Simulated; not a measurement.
# CdTe: response to strain, part 2 of 2

CdTe is deformed so: zz strain of -2 %. What stress and forces result, by LAPW, PAW and all-electron datasets made for the crystal?

DFT PBEsol; a Materials Project cell. «Crystal datasets» are all-electron PAW datasets made for this crystal. The steps go on from the part before.

### Step 5. Datasets made for this crystal

File input.yaml:

```yaml
crystal:
  lattice:
    - [3.065291, -3.094609, 0.0]
    - [3.065291, 3.094609, 0.0]
    - [0.0, 0.0, 5.96883896]
  atoms:
    - { symbol: Cd, position: [0.27703, 0.72297, 0.75] }
    - { symbol: Cd, position: [0.72297, 0.27703, 0.25] }
    - { symbol: Te, position: [0.766137, 0.233863, 0.75] }
    - { symbol: Te, position: [0.233863, 0.766137, 0.25] }
kpoints:
  mp_grid: { grid: [9, 9, 6] }
scf:
  occupations: { method: fermi_dirac, width: 0.05 }
hamiltonian:
  xc: pbesol
  pseudopotentials: { kind: all_electron, datasets: crystal }
output:
  forces: true
  stress: true
  eigenvalues: true
  efg: { contact_densities: true }
```

Command:

```
$ dft run input.yaml --threads 1 --pin off --max-ram 6144MiB --backend cpu --events-out ev --progress --plain --runs-dir out
```

Output:

```text
hamiltonian.pseudopotentials.datasets: crystal makes datasets for this crystal and solves the spheres of its atoms anew in each pass: cutoff 240.0 eV, the density's 960.0 eV; for an error of 0.50 meV an atom under PBE, 2.0 meV for the cell; an energy difference from a run of another recipe may be off by several times the error for the cell, under r2SCAN by more, where some 0.1 meV an atom stays at smaller errors; Cd in spheres of 1.376 Å, 12 of its electrons in bands; Te in spheres of 1.376 Å, 6 of its electrons in bands, 10 on its site; only band paths and densities of states list, in semicore columns, the levels of the semicore shells that are solved separately: 4d of Te
Cd, Te: output.efg is read without spin–orbit coupling, which moves field gradients at and beside such atoms by some per cent and up to a factor of two; PAW files take it under magnetization.noncollinear and magnetization.spin_orbit
Engine: dft
Pseudopotentials: kind: all_electron
Pseudopotential: Cd, paw, valence charge 12, recommended cutoff 240 eV (normal), Koelling and Harmon's equation, gaussian nucleus
Pseudopotential: Te, paw, valence charge 16, recommended cutoff 240 eV (normal), Koelling and Harmon's equation, gaussian nucleus
Functional definition: PBEsol
  exchange = pbesol_x
  correlation = pbesol_c
Crystal: 4 atoms, lattice volume = 113.239 Å³
Basis set: ecut = 240 eV, 975 PW (Γ), exchange–correlation on 48×48×64 points (8 copies of the dense FFT grid, shifted against one another)
Bands: 22, of which v1, the nominal top of the filled ones, is band 18 counted from 1 (17 counted from 0)
Symmetry: 8 space group operations
Space group: Cmcm (ITA 63), of the structure as read, at distance tolerance 4.8e-5 Å
k-points: 100 of 486
Non-local potential: Cd, projectors of the file, l = 0: 1, l = 1: 1, l = 2: 2
Non-local potential: Te, projectors of the file, l = 0: 1, l = 1: 1
PAW form: soft (Blöchl's): semilocal exchange-correlation on the pseudo side does not see the compensation charge
PAW one-centre angular grid: Cd, 590 points (default); XC on its mesh's 1869 points in the sphere
PAW one-centre angular grid: Te, 110 points (default); XC on its mesh's 1857 points in the sphere
Initial density: superposition of atomic densities (neutral atoms: chi_scale 0, normalization atom)
Initial wavefunctions: pseudopotential atomic-orbital guess
Functional: x = pbesol(κ = 0.804, μ = 0.12345679012345678), c = pbesol(β = 0.046)
iter 1 solved again at ethr=4.66e-3 eV; its pass at ethr=1.00e-1 eV (dr2=1.68e0 eV) is discarded
SCF iter   1: F=—  HF=-673943.581662 eV  |F-HF|=—  |Δ(HF+E_count)|=         —  Δρ=2.47e-2  dr2=1.61e0  ethr=4.66e-3  ⟨swp⟩=4.2  Hψ=11786  notcnv=0
preconditioner: auto → Kerker (q_TF=auto, 2.254 Å⁻¹)  [metal: Δε(μ)=0.032 eV  Ē_g=9.223 eV  σ=0.050 eV  W_gap=0.16  n_scr=20 (ndim 8)  ℏωp=20.9 eV  f_vac=0.000  D(μ)=1.32/eV (n_scr^D=6)]
SCF iter   2: F=—  HF=-673943.186146 eV  |F-HF|=—  |Δ(HF+E_count)|=   3.96e-1  Δρ=1.42e-2  dr2=5.00e-1  ethr=4.47e-3  ⟨swp⟩=2.1  Hψ=4406  notcnv=0
iter 3 solved again at ethr=8.60e-5 eV; its pass at ethr=1.39e-3 eV (dr2=3.10e-2 eV) is discarded
SCF iter   3: F=—  HF=-673943.025319 eV  |F-HF|=—  |Δ(HF+E_count)|=   1.61e-1  Δρ=4.13e-3  dr2=3.20e-2  ethr=8.60e-5  ⟨swp⟩=2.1  Hψ=10038  notcnv=0  defer=5
SCF iter   4: F=—  HF=-673943.018086 eV  |F-HF|=—  |Δ(HF+E_count)|=   7.23e-3  Δρ=1.94e-3  dr2=2.58e-3  ethr=8.60e-5  ⟨swp⟩=3.0  Hψ=5318  notcnv=0  defer=3
SCF iter   5: F=—  HF=-673943.022165 eV  |F-HF|=—  |Δ(HF+E_count)|=   4.08e-3  Δρ=8.57e-4  dr2=5.76e-4  ethr=7.18e-6  ⟨swp⟩=3.0  Hψ=4483  notcnv=0  defer=1
SCF iter   6: F=—  HF=-673943.022178 eV  |F-HF|=—  |Δ(HF+E_count)|=   1.28e-5  Δρ=4.06e-4  dr2=1.38e-4  ethr=1.60e-6  ⟨swp⟩=2.0  Hψ=4723  notcnv=0  defer=1
SCF iter   7: F=—  HF=-673943.022154 eV  |F-HF|=—  |Δ(HF+E_count)|=   2.37e-5  Δρ=7.03e-5  dr2=5.81e-6  ethr=3.83e-7  ⟨swp⟩=2.4  Hψ=4097  notcnv=0  defer=1
SCF iter   8: F=—  HF=-673943.022153 eV  |F-HF|=—  |Δ(HF+E_count)|=   1.01e-6  Δρ=2.29e-5  dr2=1.01e-6  ethr=1.61e-8  ⟨swp⟩=3.1  Hψ=4647  notcnv=0  defer=1
SCF iter   9: F=-673943.022153 eV  HF=-673943.022153 eV  |F-HF|=1.82e-8  |Δ(HF+E_count)|=   4.62e-8  Δρ=6.64e-6  dr2=8.25e-8  ethr=2.81e-9  ⟨swp⟩=2.5  Hψ=4099  notcnv=0  defer=1
SCF 1 converged in 9 iterations: F = -673943.022154 eV  dr2 = 8.25e-8
  Residual-converged pass: ⟨swp⟩=4.0  Hψ=6314  notcnv=0  max |occ|·‖R‖ = 6.6e-6 eV (tolerance 6.7e-6 eV)  dr2=7.44e-8  dr2_onsite=1.73e-8  max |Δocc| = 2.8e-9
SCF converged after 9 iterations
Free energy (F): -673943.022154 eV
Harris-Foulkes:  -673943.022154 eV  (|F-HF|=1.82e-8)
Internal energy: -673943.004173 eV  (E = F + TS)
E sigma→0 (E₀):  -673943.013163 eV
Entropy (-TS):   -0.017981 eV (-4.495 meV/atom)
Past the cutoff: the bands carry plane waves up to 1.75 times it, of which those up to 1.5 times it add -0.000309 eV an atom, each by itself; the spheres take 0.000458 eV an atom off the energy for waves past 1.75 times it
By the cutoff:   a pressure is off by up to 0.007 GPa (1.2 times the spheres' own share and the shells' term, over an atom's volume, and 0.004 GPa: a bound that held against runs at twice the plane waves)
Past the cutoffs: a stress includes 0.0012 GPa for waves and charges beyond them, in addition to the slope of what the spheres take
In the spheres:  the bands' charges fall short by 7.6e-6 e at most (sound up to 1e-3), those of shells solved beside the bands by 3.6e-7 e (sound up to 5e-4)
Fermi energy:    11.603781 eV
--- Per-component energies (eV) ---
  The terms above E_closure are by the made datasets' own strengths, without shells solved beside the bands.
--- Forces (eV/Å), atoms counted from 1 ---
  atom   1  Cd    -0.00000000     0.02055698     0.00000000
  atom   2  Cd     0.00000000    -0.02055698    -0.00000000
  atom   3  Te     0.00000000     0.03692268     0.00000000
  atom   4  Te    -0.00000000    -0.03692268    -0.00000000
  max |Σ_I F_I| component: 0.00e0 eV/Å
--- Stress (GPa, compression-positive) ---
       -2.799583       0.000000      -0.000000
        0.000000      -2.722877       0.000000
       -0.000000       0.000000      -1.370722
  P = ⅓ Tr σ = -2.2977 GPa (-22.977 kbar)
  It holds what live shells' own plane waves past their cutoff add
--- PAW observables at the nuclei: V_zz in 10²¹ V/m², potentials from the cell's mean, atoms counted from 1 ---
  atom   1  Cd V_zz =    -1.569649   η = 0.2732   by run symmetry: allowed
            electrostatic potential = -7704.878164 V   contact ρ = 1034360.725078 e/Å³
  atom   2  Cd V_zz =    -1.569649   η = 0.2732   by run symmetry: allowed
            electrostatic potential = -7704.878164 V   contact ρ = 1034360.725078 e/Å³
  atom   3  Te V_zz =    +3.226463   η = 0.6207   by run symmetry: allowed
            electrostatic potential = -8646.991141 V   contact ρ = 1466485.025848 e/Å³
  atom   4  Te V_zz =    +3.226463   η = 0.6207   by run symmetry: allowed
            electrostatic potential = -8646.991141 V   contact ρ = 1466485.025848 e/Å³
--- Band table (eV; the first three rows and the last of 100) ---
  k-point 0: bands = ["-0.0247", "0.8664", "3.3655", "3.3695", "3.3929", "3.4037", "3.4127", "3.4348", "3.4416", "3.5386", "3.5409", "4.2289", "7.4884", "9.4532", "9.4868", "10.2104", "11.0793", "11.1767", "11.2846", "11.9052", "15.7314"]
  k-point 1: bands = ["0.0559", "0.8477", "3.3386", "3.3676", "3.3933", "3.4062", "3.4207", "3.4285", "3.4425", "3.5285", "3.5324", "3.9815", "7.7102", "9.5573", "9.5921", "10.1943", "10.5971", "11.0466", "11.1599", "13.0475", "15.8237"]
  k-point 2: bands = ["0.2731", "0.7563", "3.2820", "3.3761", "3.3994", "3.4094", "3.4121", "3.4419", "3.4498", "3.5029", "3.5067", "3.5578", "8.1332", "9.2880", "9.8480", "9.8891", "10.7040", "10.7600", "11.7819", "14.3351", "16.1029"]
  k-point 99: bands = ["0.9905", "0.9905", "3.2672", "3.2672", "3.4214", "3.4214", "3.4224", "3.4224", "3.5425", "3.5425", "3.9488", "3.9488", "7.7410", "7.7410", "8.5058", "8.5058", "8.9557", "8.9557", "14.2156", "14.2156", "16.3963"]
```

Wall time 27 s (1 thread of Arm Neoverse V1, shared host); peak memory 0.77 GiB.

Result: pressure -2.30 GPa; no gap; largest force 0.037 eV/Å; Vzz Cd1 -1.57 (η = 0.27), Te3 3.23 (η = 0.62) (10²¹ V/m²).

### Step 6. Stress and forces compared

Stress (GPa, compression positive):

```csv
method,xx,yy,zz,yz,xz,xy
LAPW,-2.80,-2.72,-1.37,0.00,0.00,0.00
PAW,-2.81,-2.73,-1.38,0.00,0.00,0.00
crystal datasets,-2.80,-2.72,-1.37,0.00,0.00,0.00
```

Forces (eV/Å):

```csv
atom,LAPW x,LAPW y,LAPW z,PAW x,PAW y,PAW z,crystal datasets x,crystal datasets y,crystal datasets z
Cd1,0.000,0.021,0.000,0.000,0.021,0.000,0.000,0.021,0.000
Cd2,0.000,-0.021,0.000,0.000,-0.021,0.000,0.000,-0.021,0.000
Te3,0.000,0.037,0.000,0.000,0.037,0.000,0.000,0.037,0.000
Te4,0.000,-0.037,0.000,0.000,-0.037,0.000,0.000,-0.037,0.000
```

| method | pressure (GPa) | largest force (eV/Å) | Vzz Cd1 (10²¹ V/m²) | Vzz Te3 (10²¹ V/m²) | SCF cycles, all passes |
| --- | --- | --- | --- | --- | --- |
| LAPW | -2.30 | 0.037 | – | – | 7 |
| PAW | -2.31 | 0.037 | -1.54 | 3.26 | 6 |
| crystal datasets | -2.30 | 0.037 | -1.57 | 3.23 | 9 |

### Step 7. Results

This closing draws on all 2 parts.

| quantity | value |
| --- | --- |
| pressure | LAPW -2.30, PAW -2.31, crystal datasets -2.30 GPa |
| largest shear or deviatoric stress (LAPW) | 0.93 GPa |

What this shows: The largest part of the stress beyond the pressure is 0.93 GPa in size, in the zz component; the atoms are carried along and not relaxed. No run of the undeformed cell stands beside it, so the pressure holds what the given cell had before the change. PAW: stress within 0.01 GPa of LAPW, forces within 1 meV/Å. Crystal datasets: stress within 0.01 GPa of LAPW, forces within 1 meV/Å. Spin-orbit coupling is left out, though the cell holds Te; in elements this heavy it can shift bands and gaps by tenths of an eV.
